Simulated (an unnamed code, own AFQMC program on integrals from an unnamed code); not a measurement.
# WSi (triplet): AFQMC on the coupled-cluster ladder at distance W1–Si2 = 2.022 Å, def2-SVP

Aim: compute WSi (triplet) with auxiliary-field quantum Monte Carlo on the same integrals as coupled cluster, and set the energies side by side.

Computed with the unnamed code, Gaussian basis, and an in-house AFQMC program on its integrals; all values are calculated. Level: def2-SVP, frozen cores.

To be run: PBE (unrestricted); r2SCAN (unrestricted); PBE0 (unrestricted); B3LYP (unrestricted); wB97M-V (unrestricted); B2PLYP (unrestricted); CCSD(T) on UHF; CCSDT(Q) on UHF; Phaseless AFQMC, CISD trial on UHF; Phaseless AFQMC, single-determinant trial on UHF; Free-projection AFQMC, CISD trial on UHF; CCSD(T) on ROHF; CCSDT(Q) on ROHF; Phaseless AFQMC, CISD trial on ROHF; Phaseless AFQMC, single-determinant trial on ROHF; Free-projection AFQMC, CISD trial on ROHF.

10 further runs of the same task are left out: 2 for a known fault of the program, 8 that didn't finish.

### 1 What is computed

The geometry derives from a PBE0/def2-TZVP stationary point (not a proven minimum). One bond is set to the value named and the two fragments are kept rigid. No spin-orbit coupling is included. Elements past krypton take def2 core potentials.

2 atoms, charge 0, spin multiplicity 3.

Atoms are counted from 1 here; the program's logs count them from 0.

Bond lengths: W1–Si2 2.022 Å.

### 2 PBE (unrestricted)

Input file in.yaml:

```yaml
crystal:
  periodic: [false, false, false]
  atoms:
    - {symbol: W, position_ang: [0.000000, 0.000000, 0.000000]}
    - {symbol: Si, position_ang: [0.000000, 0.000000, 2.022000]}
basis:
  gaussian: {orbitals: def2-SVP}
magnetization: {spin_polarized: true, initial_magnetization: 2}
hamiltonian: {xc: {name: PBE}}
output: {orbitals: {seedname: orbitals}}
```

The run is started by

```console
$ dft run in.yaml --threads 1 --pin off --events-out ev --progress --plain --max-ram 1382MiB
```

The log of the run:

```text
Functional definition: PBE
  name "PBE"
  cite "Perdew, Burke & Ernzerhof, Phys. Rev. Lett. 77, 3865 (1996) doi:10.1103/PhysRevLett.77.3865"
  parent pbe
  parameter kappa = 0.804
  parameter beta = 0.06672455060314922
  exchange = pbe_x(kappa = kappa, mu = beta*pi^2/3)
  correlation = pbe_c(beta = beta)
503 factors; their error is unknown
mean field evaluation 1: about -9687.2376 eV, gradient 2.6e1 eV
mean field evaluation 2: about -9659.8648 eV, gradient 6.5e1 eV
mean field evaluation 4: about -9691.7054 eV, gradient 7.0e0 eV
mean field evaluation 8: about -9692.0253 eV, gradient 1.8e-1 eV
mean field evaluation 16: about -9691.9748 eV, gradient 7.8e-5 eV
mean field evaluation 32: about -9691.6200 eV, gradient 3.6e-1 eV
mean field evaluation 64: about -9691.9748 eV, gradient 2.4e-2 eV
mean field evaluation 96: about -9691.9389 eV, gradient 3.4e-1 eV
mean field evaluation 128: about -9691.9549 eV, gradient 4.4e-1 eV
mean field evaluation 160: about -9691.9748 eV, gradient 2.4e-2 eV
mean field -9691.97478430 eV, -356.1735038666 hartree, gradient 7.7e-6 eV, S^2 2.026687; 5 other end points of the search recorded, 0 dependent functions left out
reference -9691.97481312 eV, -356.1735049258 hartree; 15, 13 occupied and 35, 37 virtual orbitals, 503 factors
Total energy: -9691.97481312 eV, -356.1735049258 hartree
```

Wall time 19 s (1 thread of Arm Neoverse V2, shared host).

From the report: ⟨S²⟩ of the determinant 2.027 (pure triplet: 2.00).

### 3 r2SCAN (unrestricted)

Edit in.yaml of step 2 so:

```diff
@@ -8,3 +8,2 @@
 magnetization: {spin_polarized: true, initial_magnetization: 2}
-hamiltonian: {xc: {name: PBE}}
-output: {orbitals: {seedname: orbitals}}
+hamiltonian: {xc: {name: r2SCAN}}
```

Launched as before.

The log of the run, cut to the lines that bear on the results:

```text
Functional definition: r2SCAN
  name "r2SCAN"
  cite "Furness, Kaplan, Ning, Perdew & Sun, J. Phys. Chem. Lett. 11, 8208 (2020) doi:10.1021/acs.jpclett.0c02405"
  cite "Furness, Kaplan, Ning, Perdew & Sun, J. Phys. Chem. Lett. 11, 9248 (2020) doi:10.1021/acs.jpclett.0c03077"
  parent r2scan
[...]
503 factors; their error is unknown
[...]
mean field -9694.98998171 eV, -356.2843103275 hartree, gradient 2.9e-6 eV, S^2 2.039487; 8 other end points of the search recorded, 0 dependent functions left out
reference -9694.98999778 eV, -356.2843109182 hartree; 15, 13 occupied and 35, 37 virtual orbitals, 503 factors
Total energy: -9694.98999778 eV, -356.2843109182 hartree
```

Wall time 47 s (1 thread of Arm Neoverse V2, shared host).

From the report: ⟨S²⟩ of the determinant 2.039 (pure triplet: 2.00).

### 4 PBE0 (unrestricted)

Edit in.yaml of step 3 so:

```diff
@@ -8,2 +8,3 @@
 magnetization: {spin_polarized: true, initial_magnetization: 2}
-hamiltonian: {xc: {name: r2SCAN}}
+hamiltonian: {xc: {name: PBE0}}
+output: {orbitals: {seedname: orbitals}}
```

The command is unchanged.

The log of the run, cut to the lines that bear on the results:

```text
Functional definition: PBE0
  name "PBE0"
  cite "Adamo & Barone, J. Chem. Phys. 110, 6158 (1999) doi:10.1063/1.478522"
  cite "Perdew, Burke & Ernzerhof, Phys. Rev. Lett. 77, 3865 (1996) doi:10.1103/PhysRevLett.77.3865"
  parent pbe
[...]
483 factors; integrals over basis functions are off by at most 8.9e-4 eV
[...]
mean field -9691.11551923 eV, -356.1419264576 hartree, gradient 3.2e-6 eV, S^2 2.056689; 2 other end points of the search recorded, 0 dependent functions left out
reference -9691.11554083 eV, -356.1419272514 hartree; 15, 13 occupied and 35, 37 virtual orbitals, 483 factors
Total energy: -9691.11554083 eV, -356.1419272514 hartree
```

It took 3.7 s on 1 thread of Arm Neoverse V2, shared host.

From the report: ⟨S²⟩ of the determinant 2.057 (pure triplet: 2.00).

### 5 B3LYP (unrestricted)

Edit in.yaml of step 4 so:

```diff
@@ -8,3 +8,2 @@
 magnetization: {spin_polarized: true, initial_magnetization: 2}
-hamiltonian: {xc: {name: PBE0}}
-output: {orbitals: {seedname: orbitals}}
+hamiltonian: {xc: {name: B3LYP}}
```

Launched as before.

The log of the run, cut to the lines that bear on the results:

```text
Functional definition: B3LYP
  name "B3LYP"
  cite "Stephens, Devlin, Chabalowski & Frisch, J. Phys. Chem. 98, 11623 (1994) doi:10.1021/j100096a001"
  cite "Becke, Phys. Rev. A 38, 3098 (1988) doi:10.1103/PhysRevA.38.3098"
  cite "Lee, Yang & Parr, Phys. Rev. B 37, 785 (1988) doi:10.1103/PhysRevB.37.785"
  cite "Vosko, Wilk & Nusair, Can. J. Phys. 58, 1200 (1980) doi:10.1139/p80-159"
[...]
483 factors; integrals over basis functions are off by at most 8.9e-4 eV
[...]
mean field -9695.92581072 eV, -356.3187014095 hartree, gradient 4.4e-6 eV, S^2 2.030252; 4 other end points of the search recorded, 0 dependent functions left out
reference -9695.92598313 eV, -356.3187077452 hartree; 15, 13 occupied and 35, 37 virtual orbitals, 483 factors
Total energy: -9695.92598313 eV, -356.3187077452 hartree
```

It took 3.2 s on 1 thread of Arm Neoverse V2, shared host.

From the report: ⟨S²⟩ of the determinant 2.030 (pure triplet: 2.00).

### 6 wB97M-V (unrestricted)

Edit in.yaml of step 5 so:

```diff
@@ -8,2 +8,3 @@
 magnetization: {spin_polarized: true, initial_magnetization: 2}
-hamiltonian: {xc: {name: B3LYP}}
+hamiltonian: {xc: {name: wB97M-V}}
+output: {orbitals: {seedname: orbitals}}
```

Same command.

The log of the run, cut to the lines that bear on the results:

```text
Functional definition: wB97M-V
  name "wB97M-V"
  cite "Mardirossian & Head-Gordon, J. Chem. Phys. 144, 214110 (2016) doi:10.1063/1.4952647"
  cite "Becke, J. Chem. Phys. 107, 8554 (1997) doi:10.1063/1.475007"
  cite "Vydrov & Van Voorhis, J. Chem. Phys. 133, 244103 (2010) doi:10.1063/1.3521275"
  # Of w^i u^j: cxij and so on, Table III.
[...]
  gx(w, u) = 1 - cx + cx01*u + cx10*w
  gss(w, u) = css00 + css04*u^4 + css10*w + css20*w^2 + css43*w^4*u^3
  gos(w, u) = cos00 + cos10*w + (cos20 + cos21*u)*w^2 + (cos60 + cos61*u)*w^6
[...]
      + integral(e_c_pw_mod_opposite_spin*gos(b97_w_opposite, b97_u_opposite)) + vv10(b, c)
483 factors; integrals over basis functions are off by at most 8.9e-4 eV
148 factors; integrals over basis functions are off by at most 7.0e-4 eV
[...]
mean field -9691.47548179 eV, -356.1551548378 hartree, gradient 1.9e-5 eV, S^2 2.046699; 3 other end points of the search recorded, 0 dependent functions left out
reference -9691.47551510 eV, -356.1551560618 hartree; 15, 13 occupied and 35, 37 virtual orbitals, 483 factors
Total energy: -9691.47551510 eV, -356.1551560618 hartree
```

Wall time 13 s (1 thread of Arm Neoverse V2, shared host); peak memory 0.26 GiB.

From the report: ⟨S²⟩ of the determinant 2.047 (pure triplet: 2.00).

### 7 B2PLYP (unrestricted)

Edit in.yaml of step 6 so:

```diff
@@ -8,3 +8,3 @@
 magnetization: {spin_polarized: true, initial_magnetization: 2}
-hamiltonian: {xc: {name: wB97M-V}}
-output: {orbitals: {seedname: orbitals}}
+hamiltonian: {xc: {name: B2PLYP}}
+correlation: {electrons: outside_noble_gas}
```

The command is unchanged.

The log of the run, cut to the lines that bear on the results:

```text
Functional definition: B2PLYP
  name "B2PLYP"
  cite "Grimme, J. Chem. Phys. 124, 034108 (2006) doi:10.1063/1.2148954"
  cite "Becke, Phys. Rev. A 38, 3098 (1988) doi:10.1103/PhysRevA.38.3098"
  cite "Lee, Yang & Parr, Phys. Rev. B 37, 785 (1988) doi:10.1103/PhysRevB.37.785"
[...]
483 factors; integrals over basis functions are off by at most 8.9e-4 eV
[...]
mean field -9683.52851046 eV, -355.8631090282 hartree, gradient 3.8e-6 eV, S^2 2.148979; 6 other end points of the search recorded, 0 dependent functions left out
9 core orbitals not correlated: weight in the atoms' cores, before any rotation towards them, 0.998 or more for the frozen orbitals, at most 0.001 for the correlated occupied ones
reference -9683.52861789 eV, -355.8631129759 hartree; 6, 4 occupied and 35, 37 virtual orbitals, 483 factors
second order -8.46422917 eV of doubles, -0.00000000 eV of singles
Total energy: -9685.81395976 eV, -355.9470977407 hartree
```

Run time: 7 s. Hardware: 1 thread of Arm Neoverse V2, shared host.

From the report: ⟨S²⟩ of the determinant 2.149 (pure triplet: 2.00).

### 8 CCSD(T) on UHF

Edit in.yaml of step 7 so:

```diff
@@ -8,3 +8,2 @@
 magnetization: {spin_polarized: true, initial_magnetization: 2}
-hamiltonian: {xc: {name: B2PLYP}}
-correlation: {electrons: outside_noble_gas}
+correlation: {method: ccsd_t, electrons: outside_noble_gas, hamiltonian_folder: ham}
```

Same command.

The log of the run, cut to the lines that bear on the results:

```text
Functional definition: HF
  name "HF"
  cite "Fock, Z. Phys. 61, 126 (1930) doi:10.1007/BF01340294"
  parent pbe
[...]
483 factors; integrals over basis functions are off by at most 8.9e-4 eV
[...]
mean field -9661.41592721 eV, -355.0504865821 hartree, gradient 2.8e-6 eV, S^2 4.139958; 32 other end points of the search recorded, 0 dependent functions left out
determinant -9661.41592721 eV, -355.0504865821 hartree, with singles and doubles -9666.77075292 eV, -355.2472727974 hartree
determinant -9661.12408433 eV, -355.0397615542 hartree, with singles and doubles -9667.13871416 eV, -355.2607951235 hartree
determinant -9660.70178360 eV, -355.0242422883 hartree, with singles and doubles -9666.32818835 eV, -355.2310088493 hartree
determinant -9660.62967905 eV, -355.0215924951 hartree, with singles and doubles -9666.47266657 eV, -355.2363183258 hartree
[...]
determinant -9658.35311295 eV, -354.9379302342 hartree, with singles and doubles -9663.83473581 eV, -355.1393761585 hartree
determinant -9658.19026729 eV, -354.9319457665 hartree, with singles and doubles -9663.60059494 eV, -355.1307716402 hartree
determinant -9661.41592721 eV, -355.0504865821 hartree, with singles and doubles -9666.80897794 eV, -355.2486775409 hartree
determinant -9661.12408433 eV, -355.0397615542 hartree, with singles and doubles -9667.15915736 eV, -355.2615463973 hartree
9 core orbitals not correlated: weight in the atoms' cores, before any rotation towards them, 0.997 or more for the frozen orbitals, at most 0.002 for the correlated occupied ones
reference -9661.12408433 eV, -355.0397615542 hartree; 6, 4 occupied and 35, 37 virtual orbitals, 483 factors
second order -4.92746417 eV of doubles, -0.00000000 eV of singles
cycle   1  -6.03507370 eV  change   -6.7e-7 eV  update   4.0e-6
perturbative correction -0.36498787 eV, -0.0134130567 hartree
Total energy: -9667.52414590 eV, -355.2749594785 hartree
```

It took 16 s on 1 thread of Arm Neoverse V2, shared host.

From the report: ⟨S²⟩ of the determinant 3.118 (pure triplet: 2.00); correlation -6.4001 eV; T1 0.110; largest double amplitude 0.08. The determinant is far from a pure spin state, so its energy mixes those of several spin states (harmless only where they are near-degenerate, as at dissociation).

This run also writes the integrals to the folder ham.

### 9 CCSDT(Q) on UHF

Edit in.yaml of step 8 so:

```diff
@@ -8,2 +8,2 @@
 magnetization: {spin_polarized: true, initial_magnetization: 2}
-correlation: {method: ccsd_t, electrons: outside_noble_gas, hamiltonian_folder: ham}
+correlation: {method: ccsdt_q, electrons: outside_noble_gas}
```

Same command.

The log of the run, cut to the lines that bear on the results:

```text
Functional definition: HF
  name "HF"
  cite "Fock, Z. Phys. 61, 126 (1930) doi:10.1007/BF01340294"
  parent pbe
[...]
824 factors; integrals over basis functions are off by at most 1.8e-7 eV
[...]
mean field -9661.41595541 eV, -355.0504876185 hartree, gradient 5.7e-7 eV, S^2 4.139956; 26 other end points of the search recorded, 0 dependent functions left out
determinant -9661.41595541 eV, -355.0504876185 hartree, with singles and doubles -9666.77076839 eV, -355.2472733658 hartree
determinant -9661.12411586 eV, -355.0397627127 hartree, with singles and doubles -9667.13873752 eV, -355.2607959820 hartree
determinant -9660.70181305 eV, -355.0242433707 hartree, with singles and doubles -9666.32820805 eV, -355.2310095731 hartree
determinant -9660.59769959 eV, -355.0204172717 hartree, with singles and doubles -9666.59393374 eV, -355.2407748122 hartree
[...]
determinant -9661.41595541 eV, -355.0504876185 hartree, with singles and doubles -9666.80899409 eV, -355.2486781344 hartree
determinant -9661.12411586 eV, -355.0397627127 hartree, with singles and doubles -9667.15918145 eV, -355.2615472825 hartree
determinant -9660.59769959 eV, -355.0204172717 hartree, with singles and doubles -9667.04045341 eV, -355.2571841074 hartree
9 core orbitals not correlated: weight in the atoms' cores, before any rotation towards them, 0.997 or more for the frozen orbitals, at most 0.002 for the correlated occupied ones
reference -9661.12411586 eV, -355.0397627127 hartree; 6, 4 occupied and 35, 37 virtual orbitals, 824 factors
second order -4.92746335 eV of doubles, -0.00000000 eV of singles
cycle   1  -5.10886372 eV  change   -1.8e-1 eV  update   1.5e-1
[...]
cycle  30  -6.46615156 eV  change    3.6e-7 eV  update   6.0e-7
perturbative correction -0.06752948 eV, -0.0024816625 hartree
Total energy: -9667.65779689 eV, -355.2798710620 hartree
```

Run time: 47 s. Hardware: 1 thread of Arm Neoverse V2, shared host; peak memory 0.36 GiB.

From the report: ⟨S²⟩ of the determinant 3.118 (pure triplet: 2.00); correlation -6.5337 eV; T1 0.121; largest double amplitude 0.09. The determinant is far from a pure spin state, so its energy mixes those of several spin states (harmless only where they are near-degenerate, as at dissociation).

### 10 Phaseless AFQMC, CISD trial on UHF

It reads the integrals that the CCSD(T) run on this determinant wrote.

The run is started by

```console
$ afqmc ham --method phaseless --trial cisd --walkers 60 --populations 1 --least-time 40 --time-step 0.005 --steps-per-block 50 --equilibration-blocks 40 --max-blocks 300 --target-error 0.00038 --factor-cut 1e-05 --start spin_pure --seed 7201 --release-times 0.24,0.6,1.2,2,3,4.2 --release-step 0.04 --release-every 4 --taylor-order 6
```

The log of the run:

```text
orbitals 41  electrons 6 4  factors 335 of 483
reference energy -355.03976155 Eh
CCSD correlation -0.22178442 Eh in 20 cycles, weight of the determinant in the CISD state 0.6541
energy of the start -355.202138 Eh
 block  time / (1/Eh)  mean weight  energy / Eh
     1     0.250  1.0001  -355.224494
     2     0.500  1.0009  -355.235305
     3     0.750  1.0002  -355.239595
     4     1.000  0.9995  -355.242356
     5     1.250  0.9987  -355.249843
     6     1.500  0.9973  -355.257903
     7     1.750  1.0006  -355.254169
     8     2.000  0.9998  -355.255738
     9     2.250  0.9998  -355.272907
    10     2.500  0.9975  -355.272033
    17     4.250  0.9976  -355.269808
    25     6.250  1.0007  -355.274756
    33     8.250  1.0024  -355.276980
    41    10.250  1.0006  -355.292587
    49    12.250  0.9971  -355.288756
    57    14.250  0.9996  -355.273390
    65    16.250  1.0004  -355.272576
    73    18.250  0.9997  -355.281858
    81    20.250  1.0005  -355.292043
    89    22.250  0.9997  -355.279922
    97    24.250  0.9993  -355.267298
   105    26.250  0.9995  -355.269936
   113    28.250  1.0012  -355.285202
   121    30.250  1.0014  -355.282069
   129    32.250  1.0023  -355.282198
   137    34.250  0.9980  -355.267472
   145    36.250  0.9981  -355.286125
   153    38.250  1.0025  -355.282609
   161    40.250  1.0042  -355.277189
   169    42.250  0.9954  -355.267197
   177    44.250  0.9994  -355.280397
   185    46.250  1.0006  -355.270838
   193    48.250  1.0000  -355.269450
   201    50.250  0.9995  -355.263670
   209    52.250  1.0023  -355.270686
   217    54.250  1.0022  -355.272633
   225    56.250  1.0006  -355.265933
   233    58.250  0.9970  -355.282686
   241    60.250  1.0004  -355.291407
   249    62.250  0.9998  -355.286205
   257    64.250  1.0010  -355.273197
   265    66.250  1.0013  -355.267011
   273    68.250  0.9997  -355.290718
   281    70.250  1.0010  -355.287238
   289    72.250  1.0019  -355.275434
   297    74.250  1.0006  -355.284652
   305    76.250  0.9992  -355.310931
   313    78.250  0.9979  -355.281455
   321    80.250  0.9987  -355.274713
   329    82.250  1.0026  -355.278527
   337    84.250  1.0018  -355.282928
blocks merged  error / Eh  count
     1  0.000627  300
     2  0.000798  150
     4  0.001001  75
     8  0.001204  37
    16  0.001453  18
    32  0.001448  9
released: time / (1/Eh)  energy / Eh  error  mean overlap
  0.24  -355.278179  0.001355  1.0024
  0.60  -355.278486  0.001347  1.0037
  1.20  -355.278669  0.001504  0.9972
  2.00  -355.278884  0.002048  1.0058
  3.00  -355.274863  0.002248  1.0463
  4.20  -355.283224  0.004136  1.0189
energy -355.278613 +/- 0.001453 Eh
```

Hardware: 1 thread of Arm Neoverse V2, shared host.

Energy -9667.6236 ± 0.0395 eV. The run doesn't count as converged. Caveats: constraint bias not in the error; error above the target.

### 11 Phaseless AFQMC, single-determinant trial on UHF

It reads the integrals that the CCSD(T) run on this determinant wrote.

The run is started by

```console
$ afqmc ham --method phaseless --trial hf --walkers 120 --populations 1 --least-time 40 --time-step 0.005 --steps-per-block 20 --equilibration-blocks 160 --max-blocks 600 --target-error 0.00114 --factor-cut 1e-05 --start spin_pure --seed 4838 --taylor-order 6
```

The log of the run:

```text
orbitals 41  electrons 6 4  factors 335 of 483
reference energy -355.03976155 Eh
CCSD correlation -0.22178442 Eh in 20 cycles, weight of the determinant in the CISD state 0.6541
energy of the start -355.058752 Eh
 block  time / (1/Eh)  mean weight  energy / Eh
     1     0.100  1.0014  -355.089913
     2     0.200  1.0009  -355.115022
     3     0.300  1.0006  -355.151155
     4     0.400  1.0012  -355.172831
     5     0.500  1.0019  -355.190663
     6     0.600  1.0024  -355.203218
     7     0.700  1.0009  -355.205795
     8     0.800  1.0005  -355.213121
     9     0.900  0.9998  -355.223146
    10     1.000  1.0003  -355.236244
    20     2.000  1.0004  -355.276496
    39     3.900  1.0003  -355.286990
    58     5.800  1.0008  -355.284099
    77     7.700  0.9989  -355.273883
    96     9.600  1.0027  -355.304088
   115    11.500  0.9993  -355.263235
   134    13.400  0.9998  -355.267407
   153    15.300  0.9998  -355.292715
   172    17.200  0.9996  -355.317362
   191    19.100  1.0004  -355.315651
   210    21.000  0.9995  -355.269974
   229    22.900  0.9979  -355.271516
   248    24.800  0.9984  -355.285784
   267    26.700  1.0005  -355.280257
   286    28.600  0.9990  -355.252859
   305    30.500  0.9997  -355.301140
   324    32.400  0.9995  -355.257559
   343    34.300  0.9997  -355.261876
   362    36.200  0.9987  -355.270460
   381    38.100  1.0001  -355.273067
   400    40.000  0.9986  -355.299330
   419    41.900  0.9991  -355.265925
   438    43.800  0.9989  -355.259639
   457    45.700  0.9990  -355.299018
   476    47.600  0.9997  -355.252215
   495    49.500  1.0025  -355.263552
   514    51.400  1.0005  -355.299857
   533    53.300  1.0002  -355.279049
   552    55.200  1.0013  -355.300435
   571    57.100  0.9952  -355.268156
   590    59.000  0.9995  -355.289699
   609    60.900  0.9998  -355.272980
   628    62.800  1.0003  -355.276850
   647    64.700  0.9999  -355.249515
   666    66.600  0.9998  -355.312608
   685    68.500  1.0003  -355.271212
   704    70.400  0.9999  -355.226412
   723    72.300  0.9997  -355.261495
   742    74.200  1.0021  -355.280467
blocks merged  error / Eh  count
     1  0.000835  600
     2  0.001106  300
     4  0.001439  150
     8  0.001799  75
    16  0.002189  37
    32  0.002179  18
    64  0.001659  9
energy -355.275047 +/- 0.002189 Eh
```

Hardware: 1 thread of Arm Neoverse V2, shared host.

Energy -9667.5265 ± 0.0596 eV. Caveats: constraint bias not in the error; error above the target.

### 12 Free-projection AFQMC, CISD trial on UHF

It reads the integrals that the CCSD(T) run on this determinant wrote.

The run is started by

```console
$ afqmc ham --method free --trial cisd --walkers 60 --time-step 0.03 --max-blocks 80 --target-error 0.00038 --factor-cut 1e-05 --seed 1480 --times 0,0.21,0.42,0.81,1.2,1.8,2.4,3 --taylor-order 8
```

The log of the run:

```text
orbitals 41  electrons 6 4  factors 335 of 483
reference energy -355.03976155 Eh
CCSD correlation -0.22178442 Eh in 20 cycles, weight of the determinant in the CISD state 0.6541
repeat  energy at the last time / Eh  error
    10  -355.280583  0.005269
    20  -355.277102  0.003518
    30  -355.277635  0.002483
    40  -355.277155  0.002044
    50  -355.277307  0.001901
    60  -355.278046  0.001651
    70  -355.277187  0.001572
    80  -355.277507  0.001496
time / (1/Eh)  energy / Eh  error  mean overlap
  0.00  -355.261344  0.000491  1.5288
  0.21  -355.267100  0.000562  1.5187
  0.42  -355.270379  0.000622  1.5132
  0.81  -355.273404  0.000627  1.5133
  1.20  -355.274938  0.000758  1.5212
  1.80  -355.276729  0.000936  1.5297
  2.40  -355.277298  0.001188  1.5401
  3.00  -355.277507  0.001496  1.5436
energy -355.277507 +/- 0.001496 Eh
```

Energy -9667.5935 ± 0.0407 eV. The run doesn't count as converged. Caveats: remainder of the start not in the error; start is not spin pure; error above the target.

(Continued in part 2 of 2.)
